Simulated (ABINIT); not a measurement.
# CrN (R-3m) in ABINIT: band structure with PBEsol

Aim: the band structure of CrN with PBEsol.

All numbers are computed with ABINIT 10.8.3 (patched build); they aren't measurements. Logs are shortened: lines on timing, memory, paths and dates and some standing lists are left out, and cuts for length are marked. The log counts tension as positive stress, the text compression.

## Step 1: The crystal as given

The structure is trigonal, space group R-3m (No. 166). Conventional cell: a = 3.009 Å, b = 3.009 Å, c = 6.840 Å, α = 90.00°, β = 90.00°, γ = 120.00°. Cr (site symmetry -3m) has 6 N at 2.08 Å as nearest neighbours. N (site symmetry -3m) is surrounded by 6 Cr at 2.08 Å.

The cell is a database's computed one.

## Step 2: Band structure, PBEsol, collinear spin, ferromagnetic start

run.abi reads:

```
# Datasets: ground state, then fixed potential
ndtset 2

# Pseudopotentials
pp_dirpath "./"
pseudos "Cr.GGA_PBE-JTH.xml, N.GGA_PBE-JTH.xml"

# Structure
acell 3*1.0
rprim
     2.8432358596     1.6415429888     4.3088194031
    -2.8432358596     1.6415429888     4.3088194031
     0.0000000000    -3.2830859776     4.3088194031
ntypat 2
znucl 24 7
natom 2
typat 1 2
xred
     0.0000000000     0.0000000000     0.0000000000
     0.5000000000     0.5000000000     0.5000000000

# Plane-wave basis
ecut 707.496042 eV
pawecutdg 48.0
pawxcdev 0

# Exchange and correlation
ixc -116133

# Bands and occupations
occopt 3
tsmear 0.00183747

# Spin
nsppol 2
spinat
     0.0000000000     0.0000000000     3.0000000000
     0.0000000000     0.0000000000     0.0000000000

# SCF cycle
nstep 100

# Output
iomode 3
prtwf 0
prteig 0
prtebands 0
enunit 1
prtden1 1
prtvha1 1
prtvclmb1 1
prtpot1 1

# Dataset 1
kptopt1 1
ngkpt1 11 11 11
nshiftk1 1
shiftk1 0.0 0.0 0.0
nband1 15
tolvrs1 1.0e-9

# Dataset 2: bands along G-L-B1
iscf2 -2
getden2 1
nband2 21
nbdbuf2 4
tolwfr2 1.0e-11
kptopt2 -2
ndivsm2 5
prteig2 1
prtvol2 -3
kptbounds2
     0.0000000000     0.0000000000     0.0000000000
     0.5000000000     0.0000000000     0.0000000000
     0.5000000000     0.2634268491    -0.2634268491
```

Potentials or basis: JTH PAW PBE v2.0.

Command:

```console
abinit run.abi > log 2>&1
```

run.abo:

```text
.Version 10.8.3 of ABINIT
 DATASET    1 : space group R-3 m (#166); Bravais hR (rhombohedral)
================================================================================
 Values of the parameters that define the memory need for DATASET  1.
     intxc =       0    ionmov =       0      iscf =      17    lmnmax =      18
     lnmax =       6     mgfft =      27  mpssoang =       3    mqgrid =    3001
     natom =       2  nloc_mem =       2    nspden =       2   nspinor =       1
    nsppol =       2      nsym =      12    n1xccc =       1    ntypat =       2
    occopt =       3   xclevel =       2
       mpw =         781          nfft =       19683          nkpt =         146
 PAW method is used; the additional fine FFT grid is defined by:
   mgfftf=        36    nfftf =     46656
================================================================================
================================================================================

 DATASET    2 : space group R-3 m (#166); Bravais hR (rhombohedral)
================================================================================
 Values of the parameters that define the memory need for DATASET  2.
     intxc =       0    ionmov =       0      iscf =      -2    lmnmax =      18
     lnmax =       6     mgfft =      27  mpssoang =       3    mqgrid =    3001
     natom =       2  nloc_mem =       2    nspden =       2   nspinor =       1
    nsppol =       2      nsym =      12    n1xccc =       1    ntypat =       2
    occopt =       3   xclevel =       2
       mpw =         774          nfft =       19683          nkpt =          12
 PAW method is used; the additional fine FFT grid is defined by:
   mgfftf=        36    nfftf =     46656
================================================================================
================================================================================

--------------------------------------------------------------------------------
------------- Echo of variables that govern the present computation ------------
--------------------------------------------------------------------------------
 -outvars: echo values of preprocessed input variables --------
            acell      1.0000000000E+00  1.0000000000E+00  1.0000000000E+00 Bohr
              amu      5.19961000E+01  1.40067400E+01
             ecut      2.60000000E+01 Hartree
           enunit           1
           getden1          0
           getden2          1
             iscf1         17
             iscf2         -2
              ixc     -116133
           jdtset        1    2
           kptopt1          1
           kptopt2         -2
         kptrlatt       11    0    0      0   11    0      0    0   11
          kptrlen1     5.95876997E+01
[... 590 lines left out ...]
   9.67373    9.77631   10.97528   13.42808   13.84008   19.20427   22.88406   23.87852
  27.18567   32.57821   34.90128   35.78328   40.21453
 kpt#  10, nband= 21, wtk=  1.00000, kpt=  0.5000  0.1581 -0.1581 (reduced coord)
 -62.21912  -33.79353  -33.68728  -33.63566   -4.28234    3.42509    4.85815    5.69481
   9.64685    9.74298   10.86659   12.53706   13.13535   20.70754   22.29255   23.49811
  27.56310   31.71462   34.04975   38.76879   40.91823
 kpt#  11, nband= 21, wtk=  1.00000, kpt=  0.5000  0.2107 -0.2107 (reduced coord)
 -62.21498  -33.76974  -33.71639  -33.66234   -4.29521    4.18647    4.83224    5.44466
   9.77137    9.94433   10.62967   11.85325   12.59349   21.87687   21.92756   23.34833
  26.89557   32.25087   33.52240   40.44241   41.45801
 kpt#  12, nband= 21, wtk=  1.00000, kpt=  0.5000  0.2634 -0.2634 (reduced coord)
 -62.21220  -33.76259  -33.72653  -33.67810   -4.24705    4.56222    4.80189    5.05386
  10.02761   10.05024   10.44691   11.68736   12.50378   21.71742   22.03164   23.44429
  26.50293   32.63671   33.41270   40.22294   42.01925
 Eigenvalues (   eV  ) for nkpt=  12  k points, SPIN DOWN:
 kpt#   1, nband= 21, wtk=  1.00000, kpt=  0.0000  0.0000  0.0000 (reduced coord)
 -59.91414  -31.28805  -31.28805  -31.21875   -6.71158    8.93690    8.93690    9.45183
  10.25813   10.25813   10.95140   11.07668   11.07668   16.76752   25.95771   30.00957
  30.00957   31.80561   37.29007   37.29194   37.77075
 kpt#   2, nband= 21, wtk=  1.00000, kpt=  0.0833  0.0000  0.0000 (reduced coord)
 -59.91172  -31.30487  -31.28906  -31.22378   -6.57843    8.20070    8.34725    8.83723
  10.48460   10.62933   11.08894   11.62804   11.72201   17.12062   25.70370   29.83478
  30.20035   31.57761   35.50296   36.31764   37.43355
 kpt#   3, nband= 21, wtk=  1.00000, kpt=  0.1667  0.0000  0.0000 (reduced coord)
 -59.90512  -31.35423  -31.29181  -31.23381   -6.19627    6.80601    7.42670    7.94513
  10.80912   11.12171   11.37725   12.75524   12.82157   17.94057   24.91429   29.17323
  30.77286   30.90903   34.29032   35.19289   37.80242
 kpt#   4, nband= 21, wtk=  1.00000, kpt=  0.2500  0.0000  0.0000 (reduced coord)
 -59.89609  -31.42419  -31.29556  -31.24416   -5.61886    5.30395    6.61235    7.17271
  11.21705   11.65154   11.72211   13.91080   13.93447   18.66516   23.99338   27.99160
  29.54248   31.79746   34.07265   35.11886   38.83184
 kpt#   5, nband= 21, wtk=  1.00000, kpt=  0.3333  0.0000  0.0000 (reduced coord)
[... 17 lines left out ...]
  11.85830   12.03911   13.23023   14.71332   15.02965   19.74210   23.54029   24.58486
  27.92143   33.34840   35.50634   36.55983   40.74040
 kpt#  10, nband= 21, wtk=  1.00000, kpt=  0.5000  0.1581 -0.1581 (reduced coord)
 -59.86799  -31.50641  -31.39286  -31.31212   -4.21961    3.89949    5.38056    6.17855
  11.79979   11.81624   13.21527   13.96251   14.41190   21.29028   23.00266   24.21765
  28.36756   32.44201   34.65622   39.48810   41.29707
 kpt#  11, nband= 21, wtk=  1.00000, kpt=  0.5000  0.2107 -0.2107 (reduced coord)
 -59.86346  -31.47482  -31.42539  -31.34580   -4.22843    4.63785    5.32063    5.89083
  11.79065   11.88806   13.08271   13.39847   13.97279   22.57113   22.63672   24.06007
  27.72922   32.94861   34.12808   40.72118   42.05803
 kpt#  12, nband= 21, wtk=  1.00000, kpt=  0.5000  0.2634 -0.2634 (reduced coord)
 -59.86046  -31.45598  -31.43654  -31.37351   -4.17987    5.01649    5.27636    5.49256
  11.92760   11.94690   12.97931   13.28683   13.92012   22.52577   22.74727   24.12661
  27.28543   33.32869   34.02710   40.46978   42.54950

== END DATASET(S) ==============================================================
================================================================================

 -outvars: echo values of variables after computation  --------
            acell      1.0000000000E+00  1.0000000000E+00  1.0000000000E+00 Bohr
           etotal1    -9.7375213772E+01
            fcart1    -0.0000000000E+00 -0.0000000000E+00 -0.0000000000E+00
                      -0.0000000000E+00 -0.0000000000E+00 -0.0000000000E+00
            rprim      2.8432358596E+00  1.6415429888E+00  4.3088194031E+00
                      -2.8432358596E+00  1.6415429888E+00  4.3088194031E+00
                       0.0000000000E+00 -3.2830859776E+00  4.3088194031E+00
           strten1     6.4094408793E-04  6.4094409326E-04  1.7347853897E-04
                       0.0000000000E+00  0.0000000000E+00  0.0000000000E+00
           xangst      0.0000000000E+00  0.0000000000E+00  0.0000000000E+00
                       0.0000000000E+00  0.0000000000E+00  3.4201935487E+00
             xred      0.0000000000E+00  0.0000000000E+00  0.0000000000E+00
                       5.0000000000E-01  5.0000000000E-01  5.0000000000E-01
 Calculation completed.
```

Wall time 3.1 min (1 thread of Arm Neoverse V2, shared host); peak memory 0.21 GiB.

What came out:

```yaml
Free_energy: -2649.7146 eV
Pressure: -14.3 GPa
Band_gap_on_the_k_mesh: none (metal or under the smearing width)
Net_moment: 2.27 μB per cell
Site_moments: Cr +2.15; N -0.03 μB
Valence_electrons_inside_the_program's_atomic_spheres: Cr 12.13; N 2.52
```

Levels at the corners of the path, in eV from the Fermi level:
Spin up:
| point | band 8 | band 9 | band 10 | band 11 | band 12 | band 13 | band 14 | band 15 |
| --- | --- | --- | --- | --- | --- | --- | --- | --- |
| Γ | -2.06 | -1.82 | -1.82 | -1.29 | -1.29 | -1.25 | 5.49 | 14.78 |
| L | -5.28 | -1.00 | -0.75 | 0.29 | 3.83 | 4.07 | 6.44 | 12.90 |
| B1 | -5.71 | -0.73 | -0.71 | -0.31 | 0.93 | 1.74 | 10.96 | 11.27 |
Spin down:
| point | band 6 | band 7 | band 8 | band 9 | band 10 | band 11 |
| --- | --- | --- | --- | --- | --- | --- |
| Γ | -1.82 | -1.82 | -1.31 | -0.50 | -0.50 | 0.19 |
| L | -8.22 | -5.27 | -4.65 | 1.36 | 1.60 | 2.46 |
| B1 | -5.74 | -5.48 | -5.27 | 1.17 | 1.19 | 2.22 |

Caveat: the PAW data sets were made with another functional, which shifts forces and pressure a little; a cell with one magnetic atom can't hold antiferromagnetic order, which such compounds often take.
